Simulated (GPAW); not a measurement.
# ZrB (Fm-3m) in GPAW: convergence with bands over the usual count

Aim: find how far bands over the usual count must go before the results for ZrB settle, at PBE. This setting moves, with any that are tied to it; all else stays.

Program: GPAW 26.7.0. These are calculated values, not measurements. Logs are shortened: lines on timing, memory, paths and dates and some standing lists are left out, and cuts for length are marked. The log counts tension as positive stress, the text compression.

## 1. The structure

It takes space group Fm-3m (No. 225, cubic). Conventional cell: a = 4.650 Å, b = 4.650 Å, c = 4.650 Å, α = 90.00°, β = 90.00°, γ = 90.00°. Zr (site symmetry m-3m) is surrounded by 6 B at 2.33 Å. Around B (site symmetry m-3m) lie 6 Zr at 2.33 Å.

## 2. With bands over the usual count 0.72

run.py reads:

```python
from ase.dft.bandgap import bandgap
from ase.io import read, write
from ase.units import GPa
from gpaw import GPAW, PW

atoms = read('POSCAR')

calc = GPAW(mode=PW(800),
            xc='PBE',
            kpts={'size': (10, 10, 10), 'gamma': True},
            occupations={'name': 'fermi-dirac', 'width': 0.05},
            nbands=13,
            convergence={'density': 1e-05, 'energy': 1e-05},
            maxiter=100,
            txt='gpaw.txt')
atoms.calc = calc
energy = atoms.get_potential_energy()
forces = atoms.get_forces()
stress = atoms.get_stress()
calc.write('gs.gpw')
write('result.traj', atoms)
print(f'Energy: {energy:.6f} eV')
print('Forces (eV/A):')
print(forces.round(4))
print('Stress (GPa):', (stress / GPa).round(3))
print('Fermi level:', round(calc.get_fermi_level(), 4), 'eV')
print(f'Gap: {bandgap(calc)[0]:.4f} eV, direct: {bandgap(calc, direct=True)[0]:.4f} eV')
```

POSCAR reads:

```
ZrB
1.0
    0.0000000000      2.3250000000      2.3250000000
    2.3250000000      0.0000000000      2.3250000000
    2.3250000000      2.3250000000      0.0000000000
Zr B
1 1
Direct
    0.0000000000      0.0000000000      0.0000000000
    0.5000000000      0.5000000000      0.5000000000
```

Potentials or basis: GPAW PAW data sets (gpaw-data 1.2.1), pw.

Started as:

```
$ OMP_NUM_THREADS=1 python run.py
```

gpaw.txt:

```text
__  _  _
 | _ |_)|_||  |
 |__||  | ||/\| - 26.7.0

Input parameters:
  mode=PW(ecut=800.0),
  convergence={'density': 1e-05, 'energy': 1e-05},
  kpts=MonkhorstPack(size=(10, 10, 10), gamma=True),
  maxiter=100,
  nbands=13,
  occupations=Occupations(name='fermi-dirac', width=0.05),
  xc=XC(name='PBE')

Diagonalizing LCAO Hamiltonian
Converting LCAO to pw mode

               B

       Zr

Atoms  # Å, Bohr magnetons
|   | symbol |        x |        y |        z |    initial magnetic moments |
|---|--------|----------|----------|----------|-----------------------------|
| 0 |     Zr | 0.000000 | 0.000000 | 0.000000 | ( 0.0000,  0.0000,  0.0000) |
| 1 |      B | 2.325000 | 2.325000 | 2.325000 | ( 0.0000,  0.0000,  0.0000) |

Unit cell  # Å
| periodic |        x |        y |        z |  lengths |    angles |
|----------|----------|----------|----------|----------|-----------|
|      yes | 0.000000 | 2.325000 | 2.325000 | 3.288047 | 60.000000 |
|      yes | 2.325000 | 0.000000 | 2.325000 | 3.288047 | 60.000000 |
|      yes | 2.325000 | 2.325000 | 0.000000 | 3.288047 | 60.000000 |

Number of symmetries: 48
Symmetry operations  # r_c * U_cc + t_c -> r_c
|    | kind |            matrix            |
|----|------|------------------------------|
|  0 |  σ   |  1, 0, 0,  1, 0,-1,  1,-1, 0 |
|  1 |  C2  |  1, 0, 0,  1,-1, 0,  1, 0,-1 |
|  2 |  E   |  1, 0, 0,  0, 1, 0,  0, 0, 1 |
|  3 |  σ   |  1, 0, 0,  0, 0, 1,  0, 1, 0 |
|  4 |  C4  |  1, 0,-1,  1, 0, 0,  1,-1, 0 |
|  5 |  S6  |  1, 0,-1,  1,-1, 0,  1, 0, 0 |
|  6 |  σ   |  1, 0,-1,  0, 1,-1,  0, 0,-1 |
|  7 |  C3  |  1, 0,-1,  0, 0,-1,  0, 1,-1 |
|  8 |  S6  |  1,-1, 0,  1, 0, 0,  1, 0,-1 |
|  9 |  C4  |  1,-1, 0,  1, 0,-1,  1, 0, 0 |
| 10 |  C3  |  1,-1, 0,  0,-1, 1,  0,-1, 0 |
| 11 |  σ   |  1,-1, 0,  0,-1, 0,  0,-1, 1 |
| 12 |  σ   |  0, 1, 0,  1, 0, 0,  0, 0, 1 |
| 13 |  C4  |  0, 1, 0,  0, 1,-1, -1, 1, 0 |
| 14 |  C3  |  0, 1, 0,  0, 0, 1,  1, 0, 0 |
| 15 |  S6  |  0, 1, 0, -1, 1, 0,  0, 1,-1 |
| 16 |  C2  |  0, 1,-1,  1, 0,-1,  0, 0,-1 |
| 17 |  σ   |  0, 1,-1,  0, 1, 0, -1, 1, 0 |
| 18 |  S4  |  0, 1,-1,  0, 0,-1,  1, 0,-1 |
| 19 |  C4  |  0, 1,-1, -1, 1, 0,  0, 1, 0 |
| 20 |  C3  |  0, 0, 1,  1, 0, 0,  0, 1, 0 |
| 21 |  σ   |  0, 0, 1,  0, 1, 0,  1, 0, 0 |
| 22 |  S6  |  0, 0, 1,  0,-1, 1, -1, 0, 1 |
| 23 |  C4  |  0, 0, 1, -1, 0, 1,  0,-1, 1 |
| 24 |  S4  |  0, 0,-1,  1, 0,-1,  0, 1,-1 |
| 25 |  C3  |  0, 0,-1,  0, 1,-1,  1, 0,-1 |
| 26 |  C2  |  0, 0,-1,  0,-1, 0, -1, 0, 0 |
| 27 |  S6  |  0, 0,-1, -1, 0, 0,  0,-1, 0 |
| 28 |  S4  |  0,-1, 1,  1,-1, 0,  0,-1, 0 |
| 29 |  C4  |  0,-1, 1,  0, 0, 1, -1, 0, 1 |
| 30 |  C2  |  0,-1, 1,  0,-1, 0,  1,-1, 0 |
| 31 |  σ   |  0,-1, 1, -1, 0, 1,  0, 0, 1 |
| 32 |  C3  |  0,-1, 0,  1,-1, 0,  0,-1, 1 |
| 33 |  S6  |  0,-1, 0,  0, 0,-1, -1, 0, 0 |
| 34 |  S4  |  0,-1, 0,  0,-1, 1,  1,-1, 0 |
| 35 |  C2  |  0,-1, 0, -1, 0, 0,  0, 0,-1 |
| 36 |  C2  | -1, 1, 0,  0, 1, 0,  0, 1,-1 |
| 37 |  S6  | -1, 1, 0,  0, 1,-1,  0, 1, 0 |
| 38 |  S4  | -1, 1, 0, -1, 0, 1, -1, 0, 0 |
| 39 |  C3  | -1, 1, 0, -1, 0, 0, -1, 0, 1 |
| 40 |  S6  | -1, 0, 1,  0, 0, 1,  0,-1, 1 |
| 41 |  C2  | -1, 0, 1,  0,-1, 1,  0, 0, 1 |
| 42 |  C3  | -1, 0, 1, -1, 1, 0, -1, 0, 0 |
| 43 |  S4  | -1, 0, 1, -1, 0, 0, -1, 1, 0 |
| 44 |  C2  | -1, 0, 0,  0, 0,-1,  0,-1, 0 |
| 45 |  i   | -1, 0, 0,  0,-1, 0,  0, 0,-1 |
| 46 |  σ   | -1, 0, 0, -1, 1, 0, -1, 0, 1 |
| 47 |  C2  | -1, 0, 0, -1, 0, 1, -1, 1, 0 |

BZ-sampling:
  Number of BZ points: 1000
  Number of IBZ points: 47

  Monkhorst-Pack size: [10, 10, 10]
  Monkhorst-Pack shift: [0.05, 0.05, 0.05]

K-points  # in reciprocal-cell coordinates
|     |                                coordinates |     weight |
|-----|--------------------------------------------|------------|
|   0 | (  0.00000000,   0.00000000,   0.00000000) | 0.00100000 |
|   1 | (  0.10000000,   0.10000000,   0.00000000) | 0.00600000 |
|   2 | (  0.10000000,   0.10000000,   0.10000000) | 0.00800000 |
|   3 | (  0.20000000,   0.10000000,   0.10000000) | 0.01200000 |
|   4 | (  0.20000000,   0.20000000,   0.00000000) | 0.00600000 |
|   5 | (  0.20000000,   0.20000000,   0.10000000) | 0.02400000 |
|   6 | (  0.20000000,   0.20000000,   0.20000000) | 0.00800000 |
|   7 | (  0.30000000,   0.20000000,   0.10000000) | 0.02400000 |
|   8 | (  0.30000000,   0.20000000,   0.20000000) | 0.02400000 |
|   9 | (  0.30000000,   0.30000000,   0.00000000) | 0.00600000 |
| ... |                                            |            |
|  46 | (  0.50000000,   0.50000000,   0.50000000) | 0.00400000 |

Plane wave coefficients: 1308
Cutoff: 800.0 eV

Spin-components: 1 (collinear spins)
Bands:           13
Projectors:      11
Spin-degeneracy: 2
Datatype:        complex128

Parallelization:
  kpt:    1
  domain: 1
  band:   1

Density:
  Valence electrons: 15.0
  Components: 1
  Grid points: [24 24 24]
  Charge: 0.0  # |e|

Potential:
  Grid points: [24 24 24]

species:
  Zr:
    name:    Zirconium
    Z:       40.0
    valence: 12
    core:    28
    charge:  0.0  # [|e|]
    compensation charges:
      type: gauss
      rc: 0.40  # [Å]
      lmax: 2
    cutoffs:
      filter: 2.39  # [Å]
      core: 1.59  # [Å]
    projectors
    | kind |    occ | energy [eV] | rcut [Å] |
    |------|--------|-------------|----------|
    |   4s |  2.000 |     -54.478 |    1.323 |
    |   5s |  2.000 |      -4.438 |    1.323 |
    |   4p |  6.000 |     -32.467 |    1.334 |
    |   5p |  0.000 |      -1.470 |    1.334 |
    |   4d |  2.000 |      -3.600 |    1.244 |
    |    d |        |      23.611 |    1.244 |

    Using partial waves for Zr as LCAO basis

  B:
    name:    Boron
    Z:       5.0
    valence: 3
    core:    2
    charge:  0.0  # [|e|]
    compensation charges:
      type: gauss
      rc: 0.20  # [Å]
      lmax: 2
    cutoffs:
      filter: 1.14  # [Å]
      core: 1.38  # [Å]
    projectors
    | kind |    occ | energy [eV] | rcut [Å] |
    |------|--------|-------------|----------|
    |   2s |  2.000 |      -9.443 |    0.635 |
    |   2p |  1.000 |      -3.606 |    0.635 |
    |    s |        |      17.768 |    0.635 |
    |    p |        |      23.605 |    0.635 |
    |    d |        |       0.000 |    0.635 |

    Using partial waves for B as LCAO basis

Reference energy: -98563.060802  # eV

eigensolver:
  PPCG
  Converge bands: occupied
  niter=2

density mixing:
  MSR1-Mixer
  Pratt-step length: 0.05
  Maximum mixing coefficient: 0.75
  Old densities: 10
  SVD Regularization: 0.005
  Good broyden scale: 1.0
  Trust region scale: 1.0
  Backstep threshold: 4.0
  History deletion threshold: 6.0
  Fourier metric: weight=20.0, sigma=0.015

occupation numbers:
  Fermi-Dirac:
    width: 0.0500  # eV

poisson solver:
  ecut: 6400.0  # eV

xc functional:
  name: PBE with 2 nearest neighbor stencil

convergence criteria:
- Maximum integral of absolute [dens]ity change: 1e-05 electrons / valence electron
- Maximum [total energy] change in last 3 cyles: 1e-05 eV / valence electron
- Maximum integral of absolute [eigenst]ate change: 4e-08 eV^2 / valence electron
maximum number of iterations: 100

SCF iterations
|iter     | |      energy | eigst |  dens |
|---------|-|-------------|-------|-------|
|iter:   1| |  -15.336404 | +0.33 |       |
|iter:   2| |  -15.130068 | -1.32 | -0.98 |
|iter:   3| |  -14.499417 | -0.74 | -1.04 |
|iter:   4| |  -14.508251 | -2.77 | -1.87 |
|iter:   5| |  -14.511763 | -3.49 | -2.14 |
|iter:   6| |  -14.511760 | -5.46 | -3.66 |
|iter:   7| |  -14.511759c| -6.69 | -4.20 |
|iter:   8| |  -14.511760c| -7.66c| -5.12c|

Converged in 8 steps
Energy contributions relative to reference atoms: (reference = -98563.060802)

Energy contributions:
  Kinetic:          27.996820
  Coulomb:         -24.824183
  Zero:              0.381497
  External:          0.000000
  Xc:              -18.061564
  Entropy:          -0.008659
  Spinorbit:         0.000000
  ----------------------------
  Free energy:     -14.516089
  Extrapolated:    -14.511760

dipole moment: (-16.921928, -16.921928, -16.921928)  # |e|*Ang

Fermi level: 10.082
Eigenvalues  # (at kpt = [0.000, 0.000, 0.000])
| band index |      eig [eV] | occ [0-2] |
|------------|---------------|-----------|
|          0 |       -36.682 |     2.000 |
|          1 |       -14.438 |     2.000 |
|          2 |       -14.438 |     2.000 |
|          3 |       -14.438 |     2.000 |
|          4 |         1.752 |     2.000 |
|          5 |        12.009 |     0.000 |
|          6 |        12.009 |     0.000 |
|          7 |        12.009 |     0.000 |
|          8 |        13.797 |     0.000 |
|          9 |        13.797 |     0.000 |
|         10 |        13.892 |     0.000 |
|         11 |        13.892 |     0.000 |
|         12 |        13.892 |     0.000 |

No gap
No difference between direct/indirect transitions

Forces  # eV/Ang
|        x |        y |        z |
|----------|----------|----------|
| -0.00000 | -0.00000 | -0.00000 |  # Zr   0
|  0.00000 | -0.00000 | -0.00000 |  # B    1

Stress tensor  # eV/Ang^3
|         x |         y |         z |
|-----------|-----------|-----------|
| -0.211824 | -0.000000 | -0.000000 |
| -0.000000 | -0.211824 |  0.000000 |
| -0.000000 |  0.000000 | -0.211824 |

# Writing to gs.gpw (mode='')
```

stdout:

```text
Energy: -14.511760 eV
Forces (eV/A):
[[-0. -0. -0.]
 [ 0. -0. -0.]]
Stress (GPa): [-33.938 -33.938 -33.938   0.     -0.     -0.   ]
Fermi level: 10.0819 eV
Gap: 0.0000 eV, direct: 0.0000 eV
```

Wall time 14 s (1 thread of Arm Neoverse V2, shared host); peak memory 0.17 GiB.

Results:

```yaml
Free_energy: -14.5161 eV
Pressure: 33.9 GPa
Band_gap_on_the_k_mesh: none (metal or under the smearing width)
```

## 3. With bands over the usual count 0.8

Changes to run.py since step 2:

```diff
@@ -11,3 +11,3 @@
             occupations={'name': 'fermi-dirac', 'width': 0.05},
-            nbands=13,
+            nbands=14,
             convergence={'density': 1e-05, 'energy': 1e-05},
```

POSCAR is that of step 2.

Potentials or basis: GPAW PAW data sets (gpaw-data 1.2.1), pw.

Started as:

```
$ OMP_NUM_THREADS=1 python run.py
```

Wall time 15 s (1 thread of Arm Neoverse V2, shared host); peak memory 0.17 GiB.

The run converged. Its results:

```
Free energy            : -14.5161 eV
Pressure               : 33.9 GPa
Band gap on the k mesh : none (metal or under the smearing width)
```

## 4. With bands over the usual count 0.9

Changes to run.py since step 3:

```diff
@@ -11,3 +11,3 @@
             occupations={'name': 'fermi-dirac', 'width': 0.05},
-            nbands=14,
+            nbands=16,
             convergence={'density': 1e-05, 'energy': 1e-05},
```

POSCAR is that of step 3.

Started as:

```
$ OMP_NUM_THREADS=1 python run.py
```

Wall time 18 s (1 thread of Arm Neoverse V2, shared host); peak memory 0.17 GiB.

Results (log left out):

```
Free energy            : -14.5161 eV
Pressure               : 33.9 GPa
Band gap on the k mesh : none (metal or under the smearing width)
```

## 5. With bands over the usual count 1

Changes to run.py since step 4:

```diff
@@ -11,3 +11,3 @@
             occupations={'name': 'fermi-dirac', 'width': 0.05},
-            nbands=16,
+            nbands=17,
             convergence={'density': 1e-05, 'energy': 1e-05},
```

POSCAR is that of step 4.

Started as:

```
$ OMP_NUM_THREADS=1 python run.py
```

Wall time 19 s (1 thread of Arm Neoverse V2, shared host); peak memory 0.17 GiB.

It converged, with:

```
Free energy            : -14.5161 eV
Pressure               : 33.9 GPa
Band gap on the k mesh : none (metal or under the smearing width)
```

## 6. With bands over the usual count 1.3

Changes to run.py since step 5:

```diff
@@ -11,3 +11,3 @@
             occupations={'name': 'fermi-dirac', 'width': 0.05},
-            nbands=17,
+            nbands=22,
             convergence={'density': 1e-05, 'energy': 1e-05},
```

POSCAR is that of step 5.

Potentials or basis: GPAW PAW data sets (gpaw-data 1.2.1), pw.

Started as:

```
$ OMP_NUM_THREADS=1 python run.py
```

Wall time 23 s (1 thread of Arm Neoverse V2, shared host); peak memory 0.18 GiB.

Results (log left out):

| Item | Value |
| --- | --- |
| Free energy | -14.5161 eV |
| Pressure | 33.9 GPa |
| Band gap on the k mesh | none (metal or under the smearing width) |

## 7. With bands over the usual count 1.7

Changes to run.py since step 6:

```diff
@@ -11,3 +11,3 @@
             occupations={'name': 'fermi-dirac', 'width': 0.05},
-            nbands=22,
+            nbands=29,
             convergence={'density': 1e-05, 'energy': 1e-05},
```

POSCAR is that of step 6.

Started as:

```
$ OMP_NUM_THREADS=1 python run.py
```

Wall time 29 s (1 thread of Arm Neoverse V2, shared host); peak memory 0.18 GiB.

It converged, with:

```
Free energy            : -14.5161 eV
Pressure               : 33.9 GPa
Band gap on the k mesh : none (metal or under the smearing width)
```

## 8. With bands over the usual count 2.5

Changes to run.py since step 7:

```diff
@@ -11,3 +11,3 @@
             occupations={'name': 'fermi-dirac', 'width': 0.05},
-            nbands=29,
+            nbands=43,
             convergence={'density': 1e-05, 'energy': 1e-05},
```

POSCAR is that of step 7.

Started as:

```
$ OMP_NUM_THREADS=1 python run.py
```

It took 43 s on 1 thread of Arm Neoverse V2, shared host; peak memory 0.2 GiB.

It converged, with:

| Quantity | Value |
| --- | --- |
| Free energy | -14.5161 eV |
| Pressure | 33.9 GPa |
| Band gap on the k mesh | none (metal or under the smearing width) |

## 9. Summary

```
bands over the usual count  energy less the tightest run, at zero smearing (meV/atom)  SCF cycles  CPU time (s)  peak memory (GiB)
                      0.72                                                       0.00           8            14               0.17
                       0.8                                                       0.00           9            15               0.17
                       0.9                                                       0.00           9            18               0.17
                         1                                                       0.00           9            19               0.17
                       1.3                                                       0.00           9            23               0.18
                       1.7                                                       0.00           9            29               0.18
                       2.5                                                       0.00           9            43                0.2
```

Against the tightest run, the energy stays within 1 meV/atom from 0.72 on. The tightest run that finished is the yardstick and may itself not be fully converged.

Caveats: the pressure on the cell as given is tens of GPa.
